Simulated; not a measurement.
# CsW3: from a guess to a relaxed structure, part 2 of 2

The task: take a trial cell of CsW3 to zero force and stress.

DFT PBE, scalar-relativistic, plane waves, PAW. Earlier steps stand in the parts before.

## Step 4: Relaxation on the finer mesh

The end of the coarse run is made exact in the group found at a tolerance of 0.06 Å and reduced to its primitive cell.

The input, input.yaml:

```yaml
crystal:
  lattice:
    - [0.0, 3.357630372, 3.357630372]
    - [3.357630372, 0.0, 3.357630372]
    - [3.357630372, 3.357630372, 0.0]
  atoms:
    - { symbol: Cs, position: [0.0, 0.0, 0.0] }
    - { symbol: W, position: [0.25, 0.25, 0.25] }
    - { symbol: W, position: [0.75, 0.75, 0.75] }
    - { symbol: W, position: [0.5, 0.5, 0.5] }
basis:
  ecutwfc: 420
kpoints:
  mp_grid: { grid: [12, 12, 12] }
hamiltonian:
  xc: pbe
scf:
  occupations: { method: gaussian, width: 0.1 }
output:
  forces: true
  stress: true
  eigenvalues: true
  write_density: true
  write_potential: true
  elf: true
  volumetric_format: npy
relax:
  adjacent_minimum: "off"
  f_tol: 0.01
  max_steps: 80
  cell: { stress_tol: 0.05 }
```

Started as:

```console
$ dft run input.yaml --threads 1 --pin off --max-ram 2048MiB --backend cpu --events-out ev --progress --plain --runs-dir out
```

The log of the run:

```text
Warning: RAYON_NUM_THREADS=1 ignored (pool sized by the plan → 1); use --threads N
Engine: dft, aarch64-unknown-linux-gnu
Pseudopotentials: kind: paw
Pseudopotential: Cs, paw, valence charge 9, recommended cutoff 420 eV (normal), Cs.paw
Pseudopotential: W, paw, valence charge 14, recommended cutoff 420 eV (normal), W.paw
Functional definition: PBE
  parameter kappa = 0.804
  parameter beta = 0.06672455060314922
  exchange = pbe_x(kappa = kappa, mu = beta*pi^2/3)
  correlation = pbe_c(beta = beta)
Crystal: 4 atoms, lattice volume = 75.706 Å³
Basis set: ecut = 420 eV, 1459 PW (Γ), exchange–correlation on 64×64×64 points (8 copies of the dense FFT grid, shifted against one another)
Bands: 31, of which v1, the nominal top of the filled ones, is band 26 counted from 1 (25 counted from 0)
Symmetry: 48 space group operations
Space group: Fm-3m (ITA 225), of the structure as read, at distance tolerance 4.2e-5 Å
k-points: 72 of 1728
Non-local potential: Cs, projectors of the file, l = 0: 3, l = 1: 2, l = 2: 2, l = 3: 2
Non-local potential: W, projectors of the file, l = 0: 3, l = 1: 2, l = 2: 2, l = 3: 1
PAW form: soft (Blöchl's): semilocal exchange-correlation on the pseudo side does not see the compensation charge
PAW one-centre angular grid: Cs, 194 points (default); XC on 64 Gauss nodes
PAW one-centre angular grid: W, 590 points (default); XC on 64 Gauss nodes
Initial density: superposition of atomic densities (neutral atoms: chi_scale 0, normalization atom), corrected by the library's trained network
Initial wavefunctions: pseudopotential atomic-orbital guess
Functional: x = pbe(κ = 0.804, μ = 0.2195149727645171), c = pbe(β = 0.06672455060314922)
SCF iter   1: F=—  HF=-36816.774993 eV  |F-HF|=—  |Δ(HF+E_count)|=         —  Δρ=1.78e-2  dr2=3.78e-1  ethr=1.77e-3  ⟨swp⟩=5.5  Hψ=9510  notcnv=0
preconditioner: auto → Kerker (q_TF=auto, 2.554 Å⁻¹)  [metal: Δε(μ)=0.004 eV  Ē_g=5.644 eV  σ=0.100 eV  W_gap=0.02  n_scr=14 (ndim 8)  ℏωp=21.3 eV  f_vac=0.000  D(μ)=4.31/eV (n_scr^D=50)]
SCF iter   2: F=—  HF=-36816.731922 eV  |F-HF|=—  |Δ(HF+E_count)|=   4.31e-2  Δρ=9.19e-3  dr2=9.21e-2  ethr=7.42e-4  ⟨swp⟩=1.5  Hψ=2864  notcnv=0  defer=23
SCF iter   3: F=—  HF=-36816.716904 eV  |F-HF|=—  |Δ(HF+E_count)|=   1.50e-2  Δρ=1.37e-3  dr2=1.55e-3  ethr=1.81e-4  ⟨swp⟩=2.0  Hψ=3115  notcnv=0  defer=23
SCF iter   4: F=—  HF=-36816.716547 eV  |F-HF|=—  |Δ(HF+E_count)|=   3.57e-4  Δρ=3.02e-4  dr2=1.47e-4  ethr=3.04e-6  ⟨swp⟩=2.4  Hψ=3503  notcnv=0  defer=23
SCF iter   5: F=—  HF=-36816.716508 eV  |F-HF|=—  |Δ(HF+E_count)|=   3.97e-5  Δρ=8.03e-5  dr2=5.53e-6  ethr=2.88e-7  ⟨swp⟩=2.0  Hψ=3094  notcnv=0  defer=23
SCF iter   6: F=—  HF=-36816.716516 eV  |F-HF|=—  |Δ(HF+E_count)|=   8.03e-6  Δρ=1.46e-5  dr2=1.01e-7  ethr=1.08e-8  ⟨swp⟩=2.0  Hψ=3182  notcnv=0  defer=45
SCF iter   7: F=-36816.716516 eV  HF=-36816.716516 eV  |F-HF|=1.25e-9  |Δ(HF+E_count)|=   2.12e-8  Δρ=1.68e-6  dr2=2.49e-9  ethr=1.96e-10  ⟨swp⟩=11.4  Hψ=14869  notcnv=0
SCF 1 converged in 7 iterations: F = -36816.716516 eV  dr2 = 2.49e-9
relax step   1: F+E_penalty+E_count = -36816.71651576 eV  Δ(F+E_penalty+E_count) = +0.000e0 eV  max|allowed force component| = 1.735e-17 eV/Å  Δτ_max = 0.0000 Å  P = -0.078 GPa  Ω = 75.706 Å³  (7 SCF iters, dr2 threshold 1.00e-7 eV, accepted)
Crystal: 4 atoms, lattice volume = 75.569 Å³
Initial density: handed on by an earlier stage of this run
Initial wavefunctions: those handed on with the density
iter 1 solved again at ethr=5.26e-8 eV; its pass at ethr=3.10e-3 eV (dr2=2.68e-5 eV) is discarded
SCF iter   1: F=—  HF=-36816.716496 eV  |F-HF|=—  |Δ(HF+E_count)|=         —  Δρ=1.33e-4  dr2=2.61e-5  ethr=5.26e-8  ⟨swp⟩=2.0  Hψ=10271  notcnv=0
preconditioner: auto → Kerker (q_TF=auto, 2.555 Å⁻¹)  [metal: Δε(μ)=0.004 eV  Ē_g=6.893 eV  σ=0.100 eV  W_gap=0.02  n_scr=14 (ndim 8)  ℏωp=22.2 eV  f_vac=0.000  D(μ)=4.09/eV (n_scr^D=50)]
SCF iter   2: F=—  HF=-36816.716502 eV  |F-HF|=—  |Δ(HF+E_count)|=   5.93e-6  Δρ=7.97e-5  dr2=1.01e-5  ethr=5.12e-8  ⟨swp⟩=1.2  Hψ=2261  notcnv=0
SCF iter   3: F=—  HF=-36816.716495 eV  |F-HF|=—  |Δ(HF+E_count)|=   7.24e-6  Δρ=1.36e-5  dr2=2.53e-7  ethr=1.98e-8  ⟨swp⟩=2.0  Hψ=3174  notcnv=0
iter 4 did not close the SCF: its close was put off for the readings that it lacked (scf_convergence_deferred on its scf_iter line)
SCF iter   4: F=-36816.716495 eV  HF=-36816.716495 eV  |F-HF|=3.26e-9  |Δ(HF+E_count)|=   8.90e-8  Δρ=3.52e-6  dr2=7.15e-9  ethr=4.97e-10  ⟨swp⟩=2.0  Hψ=3207  notcnv=0
iter 5 did not close the SCF: its close was put off for the readings that it lacked (scf_convergence_deferred on its scf_iter line)
SCF iter   5: F=-36816.716495 eV  HF=-36816.716495 eV  |F-HF|=1.09e-10  |Δ(HF+E_count)|=   1.28e-9  Δρ=5.28e-7  dr2=2.57e-10  ethr=1.40e-11  ⟨swp⟩=2.0  Hψ=3196  notcnv=0
SCF iter   6: F=-36816.716495 eV  HF=-36816.716495 eV  |F-HF|=7.28e-12  |Δ(HF+E_count)|=  3.64e-11  Δρ=9.48e-8  dr2=8.01e-12  ethr=1.00e-12  ⟨swp⟩=4.4  Hψ=10919  notcnv=0
SCF 2 converged in 6 iterations: F = -36816.716495 eV  dr2 = 8.01e-12
relax step   2: F+E_penalty+E_count = -36816.71649506 eV  Δ(F+E_penalty+E_count) = +2.069e-5 eV  max|allowed force component| = 5.320e-17 eV/Å  Δτ_max = 0.0000 Å  P = +0.202 GPa  Ω = 75.569 Å³  energy of the carried Pulay correction = +3.236e-5 eV  (6 SCF iters, rejected (line search))
Crystal: 4 atoms, lattice volume = 75.668 Å³
iter 1 solved again at ethr=2.78e-8 eV; its pass at ethr=3.10e-3 eV (dr2=1.42e-5 eV) is discarded
SCF iter   1: F=—  HF=-36816.716529 eV  |F-HF|=—  |Δ(HF+E_count)|=         —  Δρ=9.64e-5  dr2=1.38e-5  ethr=2.78e-8  ⟨swp⟩=2.0  Hψ=10268  notcnv=0
preconditioner: auto → Kerker (q_TF=auto, 2.555 Å⁻¹)  [metal: Δε(μ)=0.007 eV  Ē_g=6.890 eV  σ=0.100 eV  W_gap=0.04  n_scr=14 (ndim 8)  ℏωp=22.2 eV  f_vac=0.000  D(μ)=4.07/eV (n_scr^D=50)]
SCF iter   2: F=—  HF=-36816.716540 eV  |F-HF|=—  |Δ(HF+E_count)|=   1.06e-5  Δρ=5.78e-5  dr2=5.33e-6  ethr=2.71e-8  ⟨swp⟩=1.2  Hψ=2263  notcnv=0
SCF iter   3: F=—  HF=-36816.716536 eV  |F-HF|=—  |Δ(HF+E_count)|=   4.14e-6  Δρ=9.90e-6  dr2=1.35e-7  ethr=1.04e-8  ⟨swp⟩=2.0  Hψ=3185  notcnv=0
SCF iter   4: F=—  HF=-36816.716534 eV  |F-HF|=—  |Δ(HF+E_count)|=   1.79e-6  Δρ=2.62e-6  dr2=4.01e-9  ethr=2.64e-10  ⟨swp⟩=2.0  Hψ=3207  notcnv=0
SCF iter   5: F=—  HF=-36816.716534 eV  |F-HF|=—  |Δ(HF+E_count)|=  7.64e-10  Δρ=3.96e-7  dr2=1.37e-10  ethr=7.87e-12  ⟨swp⟩=2.0  Hψ=3196  notcnv=0
SCF iter   6: F=-36816.716534 eV  HF=-36816.716534 eV  |F-HF|=7.28e-12  |Δ(HF+E_count)|=  2.18e-11  Δρ=6.89e-8  dr2=4.40e-12  ethr=1.00e-12  ⟨swp⟩=6.0  Hψ=9861  notcnv=0
SCF 3 converged in 6 iterations: F = -36816.716534 eV  dr2 = 4.40e-12
relax step   3: F+E_penalty+E_count = -36816.71653404 eV  Δ(F+E_penalty+E_count) = -1.829e-5 eV  max|allowed force component| = 8.095e-17 eV/Å  Δτ_max = 0.0000 Å  P = -0.000 GPa  Ω = 75.668 Å³  energy of the carried Pulay correction = +8.990e-6 eV  (6 SCF iters, accepted)
Initial wavefunctions: pseudopotential atomic-orbital guess (no wavefunctions were taken with the density)
iter 1 solved again at ethr=9.28e-8 eV; its pass at ethr=3.10e-3 eV (dr2=4.73e-5 eV) is discarded
SCF iter   1: F=—  HF=-36816.716511 eV  |F-HF|=—  |Δ(HF+E_count)|=         —  Δρ=2.09e-6  dr2=6.12e-10  ethr=9.28e-8  ⟨swp⟩=3.0  Hψ=15098  notcnv=0
eigensolver tolerance schedule: the retry pair's looser diagonalisation over-reported the residual by 77252.64 of it (diagonalisation noise at an unbounded share of the residual, at the tolerance the schedule requests for it); recorded, not acted on — ethr = c·dr2/N_el stays at c = 1.0e-1
preconditioner: auto → Kerker (q_TF=auto, 2.555 Å⁻¹)  [metal: Δε(μ)=0.006 eV  Ē_g=6.889 eV  σ=0.100 eV  W_gap=0.04  n_scr=14 (ndim 8)  ℏωp=22.2 eV  f_vac=0.000  D(μ)=4.08/eV (n_scr^D=50)]
SCF iter   2: F=—  HF=-36816.716520 eV  |F-HF|=—  |Δ(HF+E_count)|=   9.28e-6  Δρ=7.38e-7  dr2=7.36e-11  ethr=1.20e-12  ⟨swp⟩=4.0  Hψ=6039  notcnv=0
iter 3 did not close the SCF: its close was put off for the readings that it lacked (scf_convergence_deferred on its scf_iter line)
SCF iter   3: F=-36816.716520 eV  HF=-36816.716520 eV  |F-HF|=1.46e-11  |Δ(HF+E_count)|=  4.37e-11  Δρ=3.88e-7  dr2=2.08e-11  ethr=1.00e-12  ⟨swp⟩=1.0  Hψ=2232  notcnv=0
iter 4 did not close the SCF: its close was put off for the readings that it lacked (scf_convergence_deferred on its scf_iter line)
SCF iter   4: F=-36816.716520 eV  HF=-36816.716520 eV  |F-HF|=1.46e-11  |Δ(HF+E_count)|=  1.46e-11  Δρ=2.66e-8  dr2=4.40e-13  ethr=1.00e-12  ⟨swp⟩=1.0  Hψ=2232  notcnv=0
iter 5 did not close the SCF: its close was put off for the readings that it lacked (scf_convergence_deferred on its scf_iter line)
SCF iter   5: F=-36816.716520 eV  HF=-36816.716520 eV  |F-HF|=1.46e-11  |Δ(HF+E_count)|=  1.46e-11  Δρ=6.39e-9  dr2=3.56e-14  ethr=1.00e-12  ⟨swp⟩=1.0  Hψ=2232  notcnv=0
iter 6 did not close the SCF: its close was put off for the readings that it lacked (scf_convergence_deferred on its scf_iter line)
SCF iter   6: F=-36816.716520 eV  HF=-36816.716520 eV  |F-HF|=0.00e0  |Δ(HF+E_count)|=  7.28e-12  Δρ=2.60e-9  dr2=2.46e-15  ethr=1.00e-12  ⟨swp⟩=1.0  Hψ=2232  notcnv=0
SCF iter   7: F=-36816.716520 eV  HF=-36816.716520 eV  |F-HF|=7.28e-12  |Δ(HF+E_count)|=  7.28e-12  Δρ=1.05e-9  dr2=5.11e-16  ethr=1.00e-12  ⟨swp⟩=2.3  Hψ=5741  notcnv=0
SCF 4 converged in 7 iterations: F = -36816.716520 eV  dr2 = 5.11e-16
relax step   4: F+E_penalty+E_count = -36816.71652012 eV  Δ(F+E_penalty+E_count) = +1.392e-5 eV  max|allowed force component| = 7.517e-17 eV/Å  Δτ_max = 0.0000 Å  P = -0.000 GPa  Ω = 75.668 Å³  stress off target by 2.24e-4 GPa  SCF on the basis re-selected at this cell (its energy is not comparable with the rows above)  (7 SCF iters)
basis re-selected at this cell: Δ(F+E_penalty+E_count) = +1.392e-5 eV, ΔP = +0.000 GPa vs the last step (what re-selecting the basis moved, of the pressure what is left beyond the Pulay correction that the steps carried, after the strain that the cell walked since its last selection, with what the two solves' SCF thresholds leave and, on support functions, any second-order correction that the steps lacked; it is no measure of the basis error at this ecutwfc). This SCF's stress stands 2.24e-4 GPa from its target on what of the cell is left free (relax.cell.stress_tol is 5.00e-2 GPa) and its largest allowed force component is 7.52e-17 eV/Å (relax.f_tol is 1.00e-2 eV/Å): within both
SCF converged after 7 iterations
Free energy (F): -36816.716520 eV
Harris-Foulkes:  -36816.716520 eV  (|F-HF|=7.28e-12)
Internal energy: -36816.696142 eV  (E = F + TS)
E sigma→0 (E₀):  -36816.706331 eV
Entropy (-TS):   -0.020378 eV (-5.094 meV/atom)
Fermi energy:    18.546684 eV
--- Per-component energies (eV) ---
  E_band       = -322.780497
  E_kinetic    = 1492.107551
  E_local      = -2322.693002  (includes V_loc(G=0)·N_el)
  E_nonlocal   = 38.119623
  E_hartree    = 853.762403
  E_xc         = -973.571210
  E_vxc        = -841.648646  (∫ρ·V_xc dr)
  E_paw        = -30755.102275  (= ΣΔE_a)
  E_vpaw       = -396.190642  (= ΣTr[D̂ρ^β])
  E_aug_tail   = -0.000187  (compensation charges beyond the density's cutoff)
  E_ewald      = -5149.319044
  E_smearing   = -0.020378  (= −TS)
  E_closure    = -0.000000  (closes the sum)
  Σ components = -36816.716520   (vs F -36816.716520, Δ=0.00e0)
--- Forces (eV/Å), atoms counted from 1 ---
  atom   1  Cs     0.00000000    -0.00000000    -0.00000000
  atom   2  W      0.00000000     0.00000000     0.00000000
  atom   3  W     -0.00000000    -0.00000000    -0.00000000
  atom   4  W      0.00000000    -0.00000000    -0.00000000
  max |Σ_I F_I| component: 9.25e-18 eV/Å
--- Stress (GPa, compression-positive) ---
       -0.000224       0.000000       0.000000
        0.000000      -0.000224       0.000000
        0.000000       0.000000      -0.000224
  P = ⅓ Tr σ = -0.0002 GPa (-0.002 kbar)
--- Band table (eV; the first three rows and the last of 72) ---
  k-point 0: bands = ["-55.2755", "-55.2473", "-55.1717", "-19.6093", "-19.6093", "-19.6093", "-19.5499", "-19.5499", "-19.5499", "-19.2404", "-19.2404", "-19.2404", "-3.5681", "8.8220", "8.8220", "8.8220", "12.6100", "14.5012", "14.5012", "16.7848", "16.7848", "16.7848", "18.7502", "18.7502", "18.7502", "19.1270", "19.1270", "19.1270", "20.8203", "20.8203", "21.2877"]
  k-point 1: bands = ["-55.2746", "-55.2475", "-55.1724", "-19.6229", "-19.6168", "-19.6168", "-19.5437", "-19.5437", "-19.5316", "-19.2460", "-19.2391", "-19.2391", "-3.5580", "8.7309", "8.8197", "8.8197", "12.8397", "14.5871", "14.5871", "16.5985", "16.7482", "16.7482", "18.3859", "18.6059", "18.6059", "19.2326", "19.2326", "19.5121", "20.7795", "20.7795", "21.3008"]
  k-point 2: bands = ["-55.2721", "-55.2481", "-55.1743", "-19.6409", "-19.6325", "-19.6325", "-19.5314", "-19.5314", "-19.5021", "-19.2599", "-19.2357", "-19.2357", "-3.5307", "8.5275", "8.8143", "8.8143", "13.4262", "14.8343", "14.8343", "16.1613", "16.6607", "16.6607", "18.0276", "18.3536", "18.3536", "19.3036", "19.3036", "19.8845", "20.7019", "20.7019", "21.3643"]
  k-point 71: bands = ["-55.2529", "-55.2529", "-55.1888", "-19.7586", "-19.6409", "-19.6409", "-19.5706", "-19.4371", "-19.4366", "-19.2594", "-19.2594", "-19.2113", "-3.3933", "8.4664", "8.4664", "8.8900", "14.1371", "15.2600", "15.2600", "16.7087", "16.7607", "17.0276", "17.0276", "18.2716", "18.4316", "18.4316", "18.6912", "18.8453", "20.8053", "20.8053", "21.2408"]
--- Relaxed structure (3 steps of the walk, 2 accepted, 1 SCFs on fresh bases) ---
  F+E_penalty+E_count = -36816.71652012 eV   max|allowed force component| = 7.517e-17 eV/Å   (the final SCF, on the basis selected at the relaxed cell)
  cell:  # Å, volume = 75.6676 Å³
    - [-6.209984665091501e-35, 3.3570671190100745, 3.3570671190100745]
    - [3.3570671190100745, -5.254602408923578e-35, 3.3570671190100745]
    - [3.3570671190100745, 3.3570671190100745, -4.139989776727667e-35]
  atoms:
    - { symbol: Cs, position: [-3.995767065150029e-36, 8.850437331220159e-36, 2.4273351330350638e-36] }
    - { symbol: W, position: [0.25, 0.25, 0.25] }
    - { symbol: W, position: [0.7500000000000001, 0.7500000000000001, 0.7500000000000001] }
    - { symbol: W, position: [0.5, 0.5, 0.5] }
```

It took 35 s on 1 thread of Arm Neoverse V2, shared host; peak memory 0.44 GiB.

Relaxation path:

| step | energy from step 1 (eV/cell) | largest force component (eV/Å) | pressure (GPa) | volume (Å³) |
| --- | --- | --- | --- | --- |
| 1 | 0.0000 | 0.0000 | -0.08 | 75.71 |
| 2 | 0.0000 | 0.0000 | 0.20 | 75.57 |
| 3 | 0.0000 | 0.0000 | 0.00 | 75.67 |
| 4 | 0.0000 | 0.0000 | 0.00 | 75.67 |

Step 1 is the start. Step 4 repeats the geometry before it on a plane-wave basis chosen anew for that cell, so its energy need not be comparable with the rows above. Step 2 was tried and not accepted.

Lengths and angles in the start's conventional setting:

|  | before | after | change |
| --- | --- | --- | --- |
| a (Å) | 6.715 | 6.714 | 0.0 % |
| b (Å) | 6.715 | 6.714 | 0.0 % |
| c (Å) | 6.715 | 6.714 | 0.0 % |
| volume (Å³/atom) | 18.93 | 18.92 | -0.1 % |
| shortest distance (Å) | 2.908 | 2.907 | 0.0 % |
| space group (0.01 Å) | Fm-3m | Fm-3m | same |

The run keeps the 48 symmetry operations of the start, so it could not have lowered the symmetry.

Axes a, b and c in the maps are those of this run's conventional cell (a, b, c = 6.714, 6.714, 6.714 Å).

Density in a lattice plane of the grid's cell (edges 6.71 and 6.71 Å, at 0.000 of the third edge), which holds Cs and W.

Ten even steps from '0' (-0.02 e/Å³) to '9' (5.08 e/Å³):
```
112100000269996200000121
221100000124542100000112
111000000001110000000011
000000000000000000000000
000000000000000000000000
000000000000000000000000
110000000011111000000001
542100000112221100000124
996200000121112100000269
797200001110001110000279
996200000121112100000269
542100000112221100000124
110000000011111000000001
000000000000000000000000
000000000000000000000000
000000000000000000000000
111000000001110000000011
221100000124542100000112
112100000269996200000121
001110000279797200001110
```
Columns run along the first of these edges and rows up along the second, over one cell in 24 and 20 even steps from the bottom left corner. Atoms in the plane (fractional): Cs at (0.00, 0.00), Cs at (0.50, 0.50), W at (0.00, 0.50), W at (0.50, 0.00).

ELF in the same plane.

Ten even steps from ' ' (0.00) to '@' (0.82):
```
..==%%@@**::::::::==%%##++##%%==::::::::**@@%%==
%%@@@@%%==::--==----++######++----==--::==%%@@@@
%%%%##==----==**++==::::::::::==++**==----==##%%
----::::--==++****++--::..::--++****++==--::::--
..::::====++++++====::::..::::====++++++====::::
..::--++****++==--::::------::::--==++****++--::
::::::==++**==----==##%%%%%%##==----==**++==::::
####++----==--::==%%@@@@%%@@@@%%==::--==----++##
++##%%==::::::::**@@%%==..==%%@@**::::::::==%%##
  --%%++......::##@@**..  ..**@@##::......++%%--
++##%%==::::::::**@@%%==..==%%@@**::::::::==%%##
####++----==--::==%%@@@@%%@@@@%%==::--==----++##
::::::==++**==----==##%%%%%%##==----==**++==::::
..::--++****++==--::::------::::--==++****++--::
..::::====++++++====::::..::::====++++++====::::
----::::--==++****++--::..::--++****++==--::::--
%%%%##==----==**++==::::::::::==++**==----==##%%
%%@@@@%%==::--==----++######++----==--::==%%@@@@
..==%%@@**::::::::==%%##++##%%==::::::::**@@%%==
  ..**@@##::......++%%--  --%%++......::##@@**..
```
Columns run along the first of these edges and rows up along the second, over one cell in 24 and 20 even steps from the bottom left corner. Atoms in the plane (fractional): Cs at (0.00, 0.00), Cs at (0.50, 0.50), W at (0.00, 0.50), W at (0.50, 0.00).

Both are smooth fields of the valence electrons: close to the nuclei they are not physical.

Outside the cores ELF peaks at 0.55 between the atoms, 1.7 Å from W; 0.52 on the W–W line, 1.5 Å from W.

## Step 5: Outcome

The summary covers parts 1 to 2. Changes of volume or cell count from the first structure of part 1.

```
                              quantity                                                                      value
symmetry at the end (tolerance 0.05 Å)                                                space group Fm-3m (No. 225)
                     conventional cell  a = 6.714 Å, b = 6.714 Å, c = 6.714 Å, α = 90.00°, β = 90.00°, γ = 90.00°
                                volume                                                              18.92 Å³/atom
              energy over the elements                                                              +2.13 eV/atom
                       gap on the mesh                                                               none (metal)
```

**Reading.** The space group Fm-3m (No. 225) is kept, and the volume per atom shrinks by 26.0 % from the first guess. With a positive formation energy it can't be a ground state. No finished test with a distortion of lower symmetry is shown, so the end may be a saddle point. The runs treat W without spin-orbit coupling.
